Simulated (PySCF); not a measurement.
# From one method to the next for HgBr

What do other methods print for HgBr?

Computed with PySCF 2.14.0. Level: method and basis as typed in the scripts.

4 further runs of the same task are left out: 1 for a known fault of the program, 3 that didn't finish.

### Step 1. Where the work starts

HgBr: 2 atoms, charge 0, spin multiplicity 2.

Bond lengths: Hg1–Br2 2.432 Å.

### Step 2. Base script

input.py reads:

```python
from pyscf import gto, scf, mp

mol = gto.M(
    atom='Hg 0 0 0; Br 0 0 2.432',
    basis='crenbl',
    ecp={'Hg': 'crenbl', 'Br': 'crenbl'},
    charge=0,
    spin=1,
    symmetry=True,
    verbose=4,
)
mf = scf.UHF(mol)
mf.kernel()
mp.MP2(mf).kernel()
mf.dip_moment()
print('orbital energies (hartree):', [e[max(0, n-3):n+3].round(4) for e, n in zip(mf.mo_energy, mol.nelec)])
```

On the command line:

```
$ OMP_NUM_THREADS=1 python input.py
```

Log, shortened:

```text
[lines on the frontier levels of each cycle are left out]
PySCF version 2.14.0

[INPUT] verbose = 4
[INPUT] num. atoms = 2
[INPUT] num. electrons = 37
[INPUT] charge = 0
[INPUT] spin (= nelec alpha-beta = 2S) = 1
[INPUT] symmetry True subgroup None
[INPUT] Mole.unit = angstrom
[INPUT] Symbol           X                Y                Z      unit          X                Y                Z       unit  Magmom
[INPUT]  1 Hg     0.000000000000   0.000000000000   0.000000000000 AA    0.000000000000   0.000000000000   0.000000000000 Bohr   0.0
[INPUT]  2 Br     0.000000000000   0.000000000000   2.432000000000 AA    0.000000000000   0.000000000000   4.595813934942 Bohr   0.0

nuclear repulsion = 73.9803666582237
point group symmetry = Coov
symmetry origin: [0.         0.         1.39872598]
symmetry axis x: [1. 0. 0.]
symmetry axis y: [0. 1. 0.]
symmetry axis z: [0. 0. 1.]
num. orbitals of irrep A1 = 24
num. orbitals of irrep E1x = 16
num. orbitals of irrep E1y = 16
num. orbitals of irrep E2x = 8
num. orbitals of irrep E2y = 8
number of shells = 24
number of NR pGTOs = 72
number of NR cGTOs = 72
basis = crenbl
ecp = {'Hg': 'crenbl', 'Br': 'crenbl'}

******** <class 'pyscf.scf.uhf_symm.SymAdaptedUHF'> ********
method = SymAdaptedUHF
initial guess = minao
damping factor = 0
level_shift factor = 0
DIIS = <class 'pyscf.scf.diis.CDIIS'>
diis_start_cycle = 1
diis_space = 8
diis_damp = 0
SCF conv_tol = 1e-09
SCF conv_tol_grad = None
SCF max_cycles = 50
direct_scf = True
direct_scf_tol = 1e-13
number electrons alpha = 19  beta = 18
Freeze 0 electrons in irreps []
    37 free electrons in irreps A1 E1x E1y E2x E2y
Set gradient conv threshold to 3.16228e-05
init E= -250.964275011594

cycle= 1 E= -305.225133489903  delta_E= -54.3  |g|= 1.67  |ddm|= 56.7
cycle= 2 E= -305.537206338574  delta_E= -0.312  |g|= 0.968  |ddm|= 18.3
cycle= 3 E= -305.770028707469  delta_E= -0.233  |g|= 0.116  |ddm|= 6.51
cycle= 4 E= -305.776032326604  delta_E= -0.006  |g|= 0.0248  |ddm|= 1.38
cycle= 5 E= -305.777150283898  delta_E= -0.00112  |g|= 0.0141  |ddm|= 0.319
cycle= 6 E= -305.777959872862  delta_E= -0.00081  |g|= 0.00633  |ddm|= 0.442
cycle= 7 E= -305.778143142002  delta_E= -0.000183  |g|= 0.00267  |ddm|= 0.218
cycle= 8 E= -305.778173620401  delta_E= -3.05e-05  |g|= 0.000794  |ddm|= 0.104
cycle= 9 E= -305.778175562839  delta_E= -1.94e-06  |g|= 0.000282  |ddm|= 0.0245
cycle= 10 E= -305.778175765792  delta_E= -2.03e-07  |g|= 6.76e-05  |ddm|= 0.00829
cycle= 11 E= -305.77817577502  delta_E= -9.23e-09  |g|= 1.67e-05  |ddm|= 0.00117
cycle= 12 E= -305.778175775616  delta_E= -5.96e-10  |g|= 6.64e-06  |ddm|= 0.00031
Extra cycle  E= -305.778175775661  delta_E= -4.56e-11  |g|= 3.56e-06  |ddm|= 6.14e-05
converged SCF energy = -305.778175775661  <S^2> = 0.76685969  2S+1 = 2.0167892

******** <class 'pyscf.mp.ump2.UMP2'> ********
nocc = (np.int64(19), np.int64(18)), nmo = (72, 72)
E(UMP2) = -306.261421321888  E_corr = -0.483245546227029
E(SCS-UMP2) = -306.219970103684  E_corr = -0.441794328022914
E_corr(same-spin) = -0.159346531672524
E_corr(oppo-spin) = -0.323899014554505
Dipole moment(X, Y, Z, Debye):  0.00000,  0.00000, -3.62379
orbital energies (hartree): [array([-0.3976, -0.3976, -0.3287,  0.1322,  0.1322,  0.1784]), array([-0.4252, -0.3893, -0.3893, -0.0171,  0.1751,  0.1751])]
```

It took 1.7 s on 1 thread of Arm Neoverse V2, shared host; peak memory 0.19 GiB.

It gives: E(SCF) = -305.778176 Eh, 12 cycles, E(MP2) − E(SCF) = -0.48325 Eh, ⟨S²⟩ = 0.767, μ = 3.62 D (of the SCF density).

The bond length is a typed value, not an optimised one.

### Step 3. Frozen orbitals 1

Variant 1 changes frozen orbitals: none → 1.

Edit input.py of step 2 so:

```diff
@@ -13,3 +13,3 @@
 mf.kernel()
-mp.MP2(mf).kernel()
+mp.MP2(mf, frozen=1).kernel()
 mf.dip_moment()
```

On the command line:

```
$ OMP_NUM_THREADS=1 python input.py
```

Log, shortened:

```text
[lines on the frontier levels of each cycle are left out]
[... 48 set-up lines left out, the same as in an earlier log ...]
init E= -250.964275011594

cycle= 1 E= -305.225133489903  delta_E= -54.3  |g|= 1.67  |ddm|= 56.7
cycle= 2 E= -305.537206338574  delta_E= -0.312  |g|= 0.968  |ddm|= 18.3
cycle= 3 E= -305.770028707469  delta_E= -0.233  |g|= 0.116  |ddm|= 6.51
cycle= 4 E= -305.776032326604  delta_E= -0.006  |g|= 0.0248  |ddm|= 1.38
cycle= 5 E= -305.777150283898  delta_E= -0.00112  |g|= 0.0141  |ddm|= 0.319
cycle= 6 E= -305.777959872862  delta_E= -0.00081  |g|= 0.00633  |ddm|= 0.442
cycle= 7 E= -305.778143142002  delta_E= -0.000183  |g|= 0.00267  |ddm|= 0.218
cycle= 8 E= -305.778173620401  delta_E= -3.05e-05  |g|= 0.000794  |ddm|= 0.104
cycle= 9 E= -305.778175562839  delta_E= -1.94e-06  |g|= 0.000282  |ddm|= 0.0245
cycle= 10 E= -305.778175765792  delta_E= -2.03e-07  |g|= 6.76e-05  |ddm|= 0.00829
cycle= 11 E= -305.77817577502  delta_E= -9.23e-09  |g|= 1.67e-05  |ddm|= 0.00117
cycle= 12 E= -305.778175775616  delta_E= -5.96e-10  |g|= 6.64e-06  |ddm|= 0.00031
Extra cycle  E= -305.778175775661  delta_E= -4.56e-11  |g|= 3.56e-06  |ddm|= 6.14e-05
converged SCF energy = -305.778175775661  <S^2> = 0.76685969  2S+1 = 2.0167892

******** <class 'pyscf.mp.ump2.UMP2'> ********
nocc = (np.int64(18), np.int64(17)), nmo = (71, 71)
frozen orbitals 1
E(UMP2) = -306.241477005555  E_corr = -0.463301229893422
E(SCS-UMP2) = -306.200341105283  E_corr = -0.422165329621734
E_corr(same-spin) = -0.15438016875043
E_corr(oppo-spin) = -0.308921061142992
Dipole moment(X, Y, Z, Debye):  0.00000,  0.00000, -3.62379
orbital energies (hartree): [array([-0.3976, -0.3976, -0.3287,  0.1322,  0.1322,  0.1784]), array([-0.4252, -0.3893, -0.3893, -0.0171,  0.1751,  0.1751])]
```

Run time: 1.6 s. Hardware: 1 thread of Arm Neoverse V2, shared host.

Outcome: E(SCF) = -305.778176 Eh (no change), 12 cycles, E(MP2) − E(SCF) = -0.46330 Eh, ⟨S²⟩ = 0.767, μ = 3.62 D (of the SCF density).

### Step 4. ROHF

Variant 2 changes SCF type: UHF → ROHF.

input.py reads:

```python
from pyscf import gto, scf, mp

mol = gto.M(
    atom='Hg 0 0 0; Br 0 0 2.432',
    basis='crenbl',
    ecp={'Hg': 'crenbl', 'Br': 'crenbl'},
    charge=0,
    spin=1,
    symmetry=True,
    verbose=4,
)
mf = scf.ROHF(mol)
mf.kernel()
mp.MP2(mf).kernel()
mf.dip_moment()
print('orbital energies (hartree):', mf.mo_energy[..., max(0, mol.nelec[1]-3):mol.nelec[0]+3].round(4))
```

On the command line:

```
$ OMP_NUM_THREADS=1 python input.py
```

Log, shortened:

```text
[lines on the frontier levels of each cycle are left out]
[... 30 set-up lines left out, the same as in an earlier log ...]
******** <class 'pyscf.scf.hf_symm.SymAdaptedROHF'> ********
method = SymAdaptedROHF
[... 12 set-up lines left out, the same as in an earlier log ...]
num. doubly occ = 18  num. singly occ = 1
[... 3 set-up lines left out, the same as in an earlier log ...]
init E= -250.964275011594
cycle= 1 E= -305.225133489899  delta_E= -54.3  |g|= 2.34  |ddm|= 56.7
cycle= 2 E= -305.500747490155  delta_E= -0.276  |g|=  1.4  |ddm|= 18.9
cycle= 3 E= -305.765010222354  delta_E= -0.264  |g|= 0.177  |ddm|= 7.11
cycle= 4 E= -305.772721803354  delta_E= -0.00771  |g|= 0.0291  |ddm|=  1.7
cycle= 5 E= -305.773917546314  delta_E= -0.0012  |g|= 0.0134  |ddm|= 0.342
cycle= 6 E= -305.774644779182  delta_E= -0.000727  |g|= 0.0047  |ddm|= 0.474
cycle= 7 E= -305.774694602837  delta_E= -4.98e-05  |g|= 0.000777  |ddm|= 0.126
cycle= 8 E= -305.774695149757  delta_E= -5.47e-07  |g|= 0.000295  |ddm|= 0.00956
cycle= 9 E= -305.7746952356  delta_E= -8.58e-08  |g|= 6.08e-05  |ddm|= 0.00399
cycle= 10 E= -305.774695238523  delta_E= -2.92e-09  |g|= 1.43e-05  |ddm|= 0.000492
cycle= 11 E= -305.774695238716  delta_E= -1.92e-10  |g|= 3.37e-06  |ddm|= 0.000144
Extra cycle  E= -305.774695238723  delta_E= -7.73e-12  |g|= 1.31e-06  |ddm|= 1.58e-05
converged SCF energy = -305.774695238723

WARN: RMP2 method does not support ROHF method. ROHF object is converted to UHF object and UMP2 method is called.

******** <class 'pyscf.mp.ump2.UMP2'> ********
nocc = (np.int64(19), np.int64(18)), nmo = (72, 72)
E(UMP2) = -306.258304559741  E_corr = -0.483609321017544
E(SCS-UMP2) = -306.216992769837  E_corr = -0.442297531113182
E_corr(same-spin) = -0.159269600893697
E_corr(oppo-spin) = -0.324339720123847
Dipole moment(X, Y, Z, Debye):  0.00000,  0.00000, -3.83288
orbital energies (hartree): [-0.4482 -0.3907 -0.3907 -0.1691  0.1524  0.1524  0.1962]
```

It took 1.6 s on 1 thread of Arm Neoverse V2, shared host.

Outcome: E(SCF) = -305.774695 Eh (+0.0947 eV from the base), 11 cycles, E(MP2) − E(SCF) = -0.48361 Eh, μ = 3.83 D (of the SCF density).

On these ROHF orbitals the MP2 class gives a UMP2 expression without the singles term, not ROMP2.

### Step 5. Tpss (UKS)

Variant 3 changes functional: none (Hartree–Fock) → tpss; SCF type: UHF → UKS; step after the SCF: mp2 → analyze.

Edit input.py of step 2 so:

```diff
@@ -1,2 +1,2 @@
-from pyscf import gto, scf, mp
+from pyscf import gto, dft
 
@@ -11,5 +11,5 @@
 )
-mf = scf.UHF(mol)
+mf = dft.UKS(mol, xc='tpss')
 mf.kernel()
-mp.MP2(mf).kernel()
+mf.mulliken_pop()
 mf.dip_moment()
```

On the command line:

```
$ OMP_NUM_THREADS=1 python input.py
```

Log:

```text
[lines on the frontier levels of each cycle are left out]
[... 30 set-up lines left out, the same as in an earlier log ...]
******** <class 'pyscf.dft.uks_symm.SymAdaptedUKS'> ********
method = SymAdaptedUKS
[... 13 set-up lines left out, the same as in an earlier log ...]
XC library pyscf.dft.libxc version 7.0.0
    S. Lehtola, C. Steigemann, M. J.T. Oliveira, and M. A.L. Marques.,  SoftwareX 7, 1–5 (2018)
XC functionals = tpss
    J. Tao, J. P. Perdew, V. N. Staroverov, and G. E. Scuseria.,  Phys. Rev. Lett. 91, 146401 (2003)
    J. P. Perdew, J. Tao, V. N. Staroverov, and G. E. Scuseria.,  J. Chem. Phys. 120, 6898 (2004)
    J. Tao, J. P. Perdew, V. N. Staroverov, and G. E. Scuseria.,  Phys. Rev. Lett. 91, 146401 (2003)
    J. P. Perdew, J. Tao, V. N. Staroverov, and G. E. Scuseria.,  J. Chem. Phys. 120, 6898 (2004)
radial grids:
    Treutler-Ahlrichs [JCP 102, 346 (1995); DOI:10.1063/1.469408] (M4) radial grids
[... 1 set-up line left out, the same as in an earlier log ...]
becke partition: Becke, JCP 88, 2547 (1988); DOI:10.1063/1.454033
pruning grids: <function nwchem_prune>
grids dens level: 3
symmetrized grids: True
atomic radii adjust function: <function treutler_atomic_radii_adjust>
small_rho_cutoff = 0
[... 3 set-up lines left out, the same as in an earlier log ...]
tot grids = 44168
init E= -256.076533648027

cycle= 1 E= -308.307192124891  delta_E= -52.2  |g|=  2.2  |ddm|= 42.4
cycle= 2 E= -296.510652189917  delta_E= 11.8  |g|= 5.21  |ddm|= 39.8
cycle= 3 E= -309.750407017145  delta_E= -13.2  |g|= 0.231  |ddm|= 18.6
cycle= 4 E= -309.773018217537  delta_E= -0.0226  |g|= 0.143  |ddm|= 3.19
cycle= 5 E= -309.778294984048  delta_E= -0.00528  |g|= 0.0511  |ddm|= 0.693
cycle= 6 E= -309.779883757351  delta_E= -0.00159  |g|= 0.0149  |ddm|= 0.604
cycle= 7 E= -309.780028317961  delta_E= -0.000145  |g|= 0.00522  |ddm|= 0.164
cycle= 8 E= -309.780048618708  delta_E= -2.03e-05  |g|= 0.00029  |ddm|= 0.0509
cycle= 9 E= -309.780048690005  delta_E= -7.13e-08  |g|= 8.48e-05  |ddm|= 0.00375
cycle= 10 E= -309.780048693873  delta_E= -3.87e-09  |g|= 3.25e-05  |ddm|= 0.00064
cycle= 11 E= -309.780048693976  delta_E= -1.03e-10  |g|= 3.09e-05  |ddm|= 0.000111
Extra cycle  E= -309.780048693977  delta_E= -9.09e-13  |g|= 3.03e-05  |ddm|= 3.36e-05
converged SCF energy = -309.780048693977  <S^2> = 0.75251256  2S+1 = 2.002511
 ** Mulliken pop       alpha | beta **
pop of  0 Hg 5s       -3.03600 | -2.90607
pop of  0 Hg 6s        3.74365 | 3.59299
pop of  0 Hg 7s        0.30019 | 0.32585
pop of  0 Hg 8s        0.61318 | 0.37028
pop of  0 Hg 9s        0.37628 | 0.13698
pop of  0 Hg 5px      -0.32866 | -0.32807
pop of  0 Hg 5py      -0.32866 | -0.32807
pop of  0 Hg 5pz      -0.33495 | -0.32963
pop of  0 Hg 6px       0.58388 | 0.58228
pop of  0 Hg 6py       0.58388 | 0.58228
pop of  0 Hg 6pz       0.59374 | 0.58479
pop of  0 Hg 7px       0.61037 | 0.61216
pop of  0 Hg 7py       0.61037 | 0.61216
pop of  0 Hg 7pz       0.61274 | 0.61295
pop of  0 Hg 8px       0.13315 | 0.13258
pop of  0 Hg 8py       0.13315 | 0.13258
pop of  0 Hg 8pz       0.13810 | 0.13486
pop of  0 Hg 9px       0.02594 | 0.02397
pop of  0 Hg 9py       0.02594 | 0.02397
pop of  0 Hg 9pz       0.13997 | 0.03512
pop of  0 Hg 5dxy      0.42459 | 0.42706
pop of  0 Hg 5dyz      0.42449 | 0.43032
pop of  0 Hg 5dz^2     0.42433 | 0.40724
pop of  0 Hg 5dxz      0.42449 | 0.43032
pop of  0 Hg 5dx2-y2    0.42459 | 0.42706
pop of  0 Hg 6dxy      0.42853 | 0.43154
pop of  0 Hg 6dyz      0.42448 | 0.42708
pop of  0 Hg 6dz^2     0.42029 | 0.40917
pop of  0 Hg 6dxz      0.42448 | 0.42708
pop of  0 Hg 6dx2-y2    0.42853 | 0.43154
pop of  0 Hg 7dxy      0.13843 | 0.13293
pop of  0 Hg 7dyz      0.14839 | 0.14061
pop of  0 Hg 7dz^2     0.15686 | 0.15022
pop of  0 Hg 7dxz      0.14839 | 0.14061
pop of  0 Hg 7dx2-y2    0.13843 | 0.13293
pop of  0 Hg 8dxy      0.00847 | 0.00849
pop of  0 Hg 8dyz      0.00889 | 0.00986
pop of  0 Hg 8dz^2    -0.00088 | 0.00193
pop of  0 Hg 8dxz      0.00889 | 0.00986
pop of  0 Hg 8dx2-y2    0.00847 | 0.00849
pop of  1 Br 4s       -0.22924 | -0.22748
pop of  1 Br 5s        0.65183 | 0.64502
pop of  1 Br 6s        0.55923 | 0.57423
pop of  1 Br 4px      -0.01608 | -0.01594
pop of  1 Br 4py      -0.01608 | -0.01594
pop of  1 Br 4pz      -0.01582 | -0.00797
pop of  1 Br 5px       0.48765 | 0.48420
pop of  1 Br 5py       0.48765 | 0.48420
pop of  1 Br 5pz       0.48010 | 0.25983
pop of  1 Br 6px       0.49766 | 0.50111
pop of  1 Br 6py       0.49766 | 0.50111
pop of  1 Br 6pz       0.40752 | 0.23078
pop of  1 Br 3dxy      0.01620 | 0.01621
pop of  1 Br 3dyz      0.01617 | 0.01619
pop of  1 Br 3dz^2     0.01614 | 0.01616
pop of  1 Br 3dxz      0.01617 | 0.01619
pop of  1 Br 3dx2-y2    0.01620 | 0.01621
pop of  1 Br 4dxy      0.19339 | 0.19345
pop of  1 Br 4dyz      0.19300 | 0.19317
pop of  1 Br 4dz^2     0.19262 | 0.19285
pop of  1 Br 4dxz      0.19300 | 0.19317
pop of  1 Br 4dx2-y2    0.19339 | 0.19345
pop of  1 Br 5dxy      0.50062 | 0.50079
pop of  1 Br 5dyz      0.49985 | 0.50041
pop of  1 Br 5dz^2     0.49922 | 0.49994
pop of  1 Br 5dxz      0.49985 | 0.50041
pop of  1 Br 5dx2-y2    0.50062 | 0.50079
pop of  1 Br 6dxy      0.28978 | 0.28954
pop of  1 Br 6dyz      0.29084 | 0.29008
pop of  1 Br 6dz^2     0.29090 | 0.28994
pop of  1 Br 6dxz      0.29084 | 0.29008
pop of  1 Br 6dx2-y2    0.28978 | 0.28954
In total            19.00000 | 18.00000
 ** Mulliken atomic charges   ( Nelec_alpha | Nelec_beta ) **
charge of  0Hg =      0.20233  (    10.20938      9.58828 )
charge of  1Br =     -0.20233  (     8.79062      8.41172 )
Dipole moment(X, Y, Z, Debye):  0.00000,  0.00000, -2.38800
orbital energies (hartree): [array([-0.2546, -0.2546, -0.2141, -0.0008, -0.0008,  0.0593]), array([-0.3217, -0.2488, -0.2488, -0.1794,  0.0151,  0.0151])]
```

Run time: 8.7 s. Hardware: 1 thread of Arm Neoverse V2, shared host.

Outcome: E(SCF) = -309.780049 Eh, 11 cycles, ⟨S²⟩ = 0.753, μ = 2.39 D.

(Continued in part 2 of 2.)
